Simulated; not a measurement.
# CHBe (doublet): correlated methods under varied settings at scale of all distances = 1.278

What do other methods and options give for CHBe (doublet) at this geometry, and how long do they take?

Computed with an electronic-structure code, Gaussian basis. Level: the settings change from run to run.

19 further runs of the same task are left out: 7 for a known fault of the program, 9 that didn't finish, 3 set aside as unsound or not needed. Runs told in other sessions of the task aren't counted.

### Step 1. The system

The geometry derives from a PBE0/def2-TZVP stationary point (not a proven minimum). All distances are scaled together.

3 atoms, charge 0, spin multiplicity 2.

Atoms are counted from 1 here; the program's logs count them from 0.

Bond lengths: C1–Be2 2.076 Å.

Geometry (Å):

```xyz
3
charge 0, multiplicity 2
C     0.0000    0.0000    0.2311
Be    0.0000    0.0000   -1.8446
H     0.0000    0.0000    1.6135
```

### Step 2. CCSD(T)/6-31G

in.yaml

```yaml
crystal:
  periodic: [false, false, false]
  atoms:
    - {symbol: C, position_ang: [0.000000, 0.000000, 0.231105]}
    - {symbol: Be, position_ang: [0.000000, 0.000000, -1.844623]}
    - {symbol: H, position_ang: [0.000000, 0.000000, 1.613518]}
basis:
  gaussian: {orbitals: 6-31G}
magnetization: {spin_polarized: false, initial_magnetization: 1}
hamiltonian: {xc: {name: r2SCAN}}
correlation: {method: ccsd_t, electrons: all}
```

Started as:

```
$ dft run in.yaml --threads 1 --pin off --events-out ev --progress --plain --max-ram 2393MiB
```

Standard output, shortened:

```text
Functional definition: r2SCAN
  name "r2SCAN"
  cite "Furness, Kaplan, Ning, Perdew & Sun, J. Phys. Chem. Lett. 11, 8208 (2020) doi:10.1021/acs.jpclett.0c02405"
  cite "Furness, Kaplan, Ning, Perdew & Sun, J. Phys. Chem. Lett. 11, 9248 (2020) doi:10.1021/acs.jpclett.0c03077"
  parent r2scan
[...]
284 factors; integrals over basis functions are off by at most 3.0e-4 eV
[...]
mean field -1444.54912018 eV, -53.0862010161 hartree, gradient 6.2e-6 eV, S^2 0.750000; 14 other end points of the search recorded, 0 dependent functions left out
[...]
unrestricted determinant -1438.58679347 eV, -52.8670895509 hartree, S^2 1.8237
reference -1434.95105478 eV, -52.7334786183 hartree; 6, 5 occupied and 14, 15 virtual orbitals, 284 factors
second order -3.89531500 eV of doubles, -0.37962222 eV of singles
cycle   1  -4.00363399 eV  change   -2.8e-1 eV  update   1.5e-1
[...]
cycle  66  -6.11881225 eV  change    2.2e-7 eV  update   6.9e-7
perturbative correction -1.36959145 eV, -0.0503315573 hartree
WARN: the results are in doubt because among natural orbitals the method converges to other amplitudes
Total energy: -1442.43945848 eV, -53.0086723784 hartree
In doubt: among natural orbitals the method converges to other amplitudes
```

It took 6.5 s on 1 thread of Arm Neoverse V2, shared host.

From the report: correlation -7.4884 eV; T1 0.468; largest double amplitude 1.06. The orbitals are Kohn-Sham ones, so correlation energy and T1 don't compare with those on Hartree-Fock orbitals. The program marks this result as in doubt; its last lines say why.

### Step 3. BCCD(T) on ROHF/6-31G

in.yaml, as its differences from that of step 2:

```diff
@@ -9,3 +9,3 @@
 magnetization: {spin_polarized: false, initial_magnetization: 1}
-hamiltonian: {xc: {name: r2SCAN}}
-correlation: {method: ccsd_t, electrons: all}
+correlation: {method: bccd_t, electrons: all}
+scf: {omitted_lower_state_checks: [cluster_reference]}
```

Launched as before.

Standard output, shortened:

```text
Functional definition: HF
  name "HF"
  cite "Fock, Z. Phys. 61, 126 (1930) doi:10.1007/BF01340294"
  parent pbe
[...]
284 factors; integrals over basis functions are off by at most 3.0e-4 eV
[...]
mean field -1436.40221436 eV, -52.7868077495 hartree, gradient 1.7e-6 eV, S^2 0.750000; 8 other end points of the search recorded, 0 dependent functions left out
reference -1436.40221436 eV, -52.7868077495 hartree; 6, 5 occupied and 14, 15 virtual orbitals, 284 factors
second order -2.25440544 eV of doubles, -0.00884904 eV of singles
cycle   1  -2.65243440 eV  change   -3.9e-1 eV  update   8.8e-2
[...]
cycle  18  -2.99203210 eV  change    3.2e-6 eV  update   7.1e-6
perturbative correction -0.17274992 eV, -0.0063484426 hartree
WARN: in the space of 8 natural orbitals, full CI finds another state of this spin 1.158 eV below this run's state, or below the method's energy where it doesn't find this run's state
Total energy: -1439.56699639 eV, -52.9031113438 hartree
Checks for a lower state left out: cluster_reference
```

Run time: 0.63 s. Hardware: 1 thread of Arm Neoverse V2, shared host.

From the report: correlation -3.1648 eV; largest double amplitude 0.18. The report marks this result as in doubt.

### Step 4. BCCD(T) on ROHF/cc-pVDZ

in.yaml, as its differences from that of step 3:

```diff
@@ -7,5 +7,6 @@
 basis:
-  gaussian: {orbitals: 6-31G}
+  gaussian: {orbitals: cc-pVDZ}
 magnetization: {spin_polarized: false, initial_magnetization: 1}
-correlation: {method: bccd_t, electrons: all}
-scf: {omitted_lower_state_checks: [cluster_reference]}
+correlation: {method: bccd_t, electrons: valence}
+accuracy: high
+output: {forces: true}
```

The command is unchanged.

Standard output, shortened:

```text
Functional definition: HF
  name "HF"
  cite "Fock, Z. Phys. 61, 126 (1930) doi:10.1007/BF01340294"
  parent pbe
[...]
633 factors; integrals over basis functions are off by at most 3.0e-9 eV
[...]
mean field -1436.97389148 eV, -52.8078164960 hartree, gradient 4.3e-8 eV, S^2 0.750000; 10 other end points of the search recorded, 0 dependent functions left out
[...]
determinant -1436.97389148 eV, -52.8078164960 hartree, with singles and doubles -1441.26516827 eV, -52.9655180092 hartree
determinant -1436.45647006 eV, -52.7888016097 hartree, with singles and doubles -1441.00716312 eV, -52.9560364947 hartree
determinant -1434.42867426 eV, -52.7142814883 hartree, with singles and doubles -1440.23747466 eV, -52.9277509656 hartree
determinant -1434.12161072 eV, -52.7029971115 hartree, with singles and doubles -1439.81782829 eV, -52.9123292459 hartree
determinant -1434.11571048 eV, -52.7027802815 hartree, with singles and doubles -1439.91038941 eV, -52.9157308043 hartree
[...]
1 core orbitals not correlated: weight in the atoms' cores, before any rotation towards them, 1.000 or more for the frozen orbitals, at most 0.000 for the correlated occupied ones
reference -1436.97389148 eV, -52.8078164960 hartree; 5, 4 occupied and 27, 28 virtual orbitals, 633 factors
second order -3.46982680 eV of doubles, -0.00829742 eV of singles
cycle   1  -4.30491354 eV  change    9.9e-3 eV  update   1.5e-2
[...]
cycle  40  -4.30442738 eV  change  -3.0e-11 eV  update  5.7e-10
perturbative correction -0.22934408 eV, -0.0084282394 hartree
WARN: in the space of 8 natural orbitals, full CI finds another state of this spin 1.065 eV below this run's state, or below the method's energy where it doesn't find this run's state
[...]
Total energy: -1441.50766294 eV, -52.9744295242 hartree
Atom 0 at     0.000000     0.000000     0.231105 Å, force     0.000000    -0.000000     0.811790 eV/Å
Atom 1 at     0.000000     0.000000    -1.844623 Å, force    -0.000000     0.000000     3.555554 eV/Å
Atom 2 at     0.000000     0.000000     1.613518 Å, force    -0.000000     0.000000    -4.367344 eV/Å
Dipole moment:    -0.000000    -0.000000    -0.017232 e Å
```

It took 7 s on 1 thread of Arm Neoverse V2, shared host.

From the report: correlation -4.5338 eV; largest double amplitude 0.14. The report marks this result as in doubt.

### Step 5. CCSDT on UHF/6-31G

in.yaml

```yaml
crystal:
  periodic: [false, false, false]
  atoms:
    - {symbol: C, position_ang: [0.000000, 0.000000, 0.231105]}
    - {symbol: Be, position_ang: [0.000000, 0.000000, -1.844623]}
    - {symbol: H, position_ang: [0.000000, 0.000000, 1.613518]}
basis:
  gaussian: {orbitals: 6-31G, fitting: {mean_field: def2-universal-jkfit}}
magnetization: {spin_polarized: true, initial_magnetization: 1}
correlation: {method: ccsdt, electrons: all}
```

The command is unchanged.

Standard output, shortened:

```text
Functional definition: HF
  name "HF"
  cite "Fock, Z. Phys. 61, 126 (1930) doi:10.1007/BF01340294"
  parent pbe
[...]
144 factors; integrals over basis functions are off by at most 9.3e-2 eV
[...]
mean field -1438.58649771 eV, -52.8670786820 hartree, gradient 1.6e-6 eV, S^2 1.823740; 11 other end points of the search recorded, 0 dependent functions left out
determinant -1438.58649771 eV, -52.8670786820 hartree, with singles and doubles -1440.96438722 eV, -52.9544645097 hartree
determinant -1437.72633381 eV, -52.8354682414 hartree, with singles and doubles -1440.56617025 eV, -52.9398303060 hartree
determinant -1436.43841784 eV, -52.7881382028 hartree, with singles and doubles -1439.38658125 eV, -52.8964812098 hartree
determinant -1435.98789045 eV, -52.7715816266 hartree, with singles and doubles -1438.51258337 eV, -52.8643623800 hartree
determinant -1435.89828305 eV, -52.7682886154 hartree, with singles and doubles -1439.24548096 eV, -52.8912958697 hartree
determinant -1438.58649771 eV, -52.8670786820 hartree, with singles and doubles -1440.98709708 eV, -52.9552990816 hartree
determinant -1437.72633381 eV, -52.8354682414 hartree, with singles and doubles -1440.81318501 eV, -52.9489079309 hartree
reference -1437.72633381 eV, -52.8354682414 hartree; 6, 5 occupied and 14, 15 virtual orbitals, 144 factors
second order -1.95818375 eV of doubles, -0.00000000 eV of singles
cycle   1  -2.32045339 eV  change   -3.6e-1 eV  update   8.2e-2
[...]
cycle  38  -3.68131819 eV  change   -6.0e-9 eV  update   3.4e-7
WARN: the results are in doubt because among natural orbitals full CI differs from the method by +0.491 eV
Total energy: -1441.40765199 eV, -52.9707541895 hartree
In doubt: among natural orbitals full CI differs from the method by +0.491 eV
```

Run time: 2.5 s. Hardware: 1 thread of Arm Neoverse V2, shared host.

From the report: ⟨S²⟩ of the determinant 1.755 (pure doublet: 0.75); correlation -3.6813 eV; T1 0.036; largest double amplitude 0.96. The determinant of CCSDT (⟨S²⟩ 1.75) is far from a pure spin state, so its energy mixes those of several spin states; high orders of coupled cluster remove much of that, low ones don't. Mind the lines of doubt at the end of the log.

### Step 6. CCSDT(Q) on ROHF/def2-SVP

in.yaml

```yaml
crystal:
  periodic: [false, false, false]
  atoms:
    - {symbol: C, position_ang: [0.000000, 0.000000, 0.231105]}
    - {symbol: Be, position_ang: [0.000000, 0.000000, -1.844623]}
    - {symbol: H, position_ang: [0.000000, 0.000000, 1.613518]}
basis:
  gaussian: {orbitals: def2-SVP}
magnetization: {spin_polarized: false, initial_magnetization: 1}
correlation: {method: ccsdt_q, electrons: outside_noble_gas, diis_vectors: 12}
scf: {lower_state_search: off}
```

The command is unchanged.

Standard output, shortened:

```text
Functional definition: HF
  name "HF"
  cite "Fock, Z. Phys. 61, 126 (1930) doi:10.1007/BF01340294"
  parent pbe
[...]
541 factors; integrals over basis functions are off by at most 2.0e-7 eV
[...]
mean field -1435.54903153 eV, -52.7554538587 hartree, gradient 1.9e-6 eV, S^2 0.750000; 0 other end points of the search recorded, 0 dependent functions left out
2 core orbitals not correlated: weight in the atoms' cores, before any rotation towards them, 1.000 or more for the frozen orbitals, at most 0.000 for the correlated occupied ones
reference -1435.54903153 eV, -52.7554538587 hartree; 4, 3 occupied and 22, 23 virtual orbitals, 541 factors
second order -3.21010037 eV of doubles, -0.00778804 eV of singles
cycle   1  -3.64342051 eV  change   -4.3e-1 eV  update   8.5e-2
[...]
cycle  30  -4.39259073 eV  change   -4.2e-7 eV  update   2.7e-7
perturbative correction -0.06517786 eV, -0.0023952423 hartree
WARN: these amplitudes may be one of several solutions (largest doubles amplitude 0.58, level shift 0.00 eV)
Total energy: -1440.00680012 eV, -52.9192738328 hartree
Checks for a lower state left out: stability, starts, cluster_reference, orbital_swaps, neighbouring_geometries, increment
```

Wall time 3.6 s (1 thread of Arm Neoverse V2, shared host).

From the report: correlation -4.4578 eV; T1 0.036; largest double amplitude 0.58. The report flags that the cluster equations may have other roots.

### Step 7. All runs side by side

 † marks a result that the program doubts.

| level | correlated | functions | energy (eV) | time |
| --- | --- | --- | --- | --- |
| CCSD(T)/6-31G (on r2SCAN orbitals) † | all | 20 | -1442.4395 | 6.5 s |
| BCCD(T) on ROHF/6-31G † | all | 20 | -1439.5670 | 0.63 s |
| BCCD(T) on ROHF/cc-pVDZ † | valence | 33 | -1441.5077 | 7 s |
| CCSDT on UHF/6-31G † | all | 20 | -1441.4077 | 2.5 s |
| CCSDT(Q) on ROHF/def2-SVP † | outside noble gas | 28 | -1440.0068 | 3.6 s |

### Step 8. What came out

```
quantity                            value
    runs                                5
quickest  BCCD(T) on ROHF/6-31G †, 0.63 s
 slowest   BCCD(T) on ROHF/cc-pVDZ †, 7 s
```

**Reading.** Total energies in different bases, with other cores or another treatment of relativity can't be set against each other. 
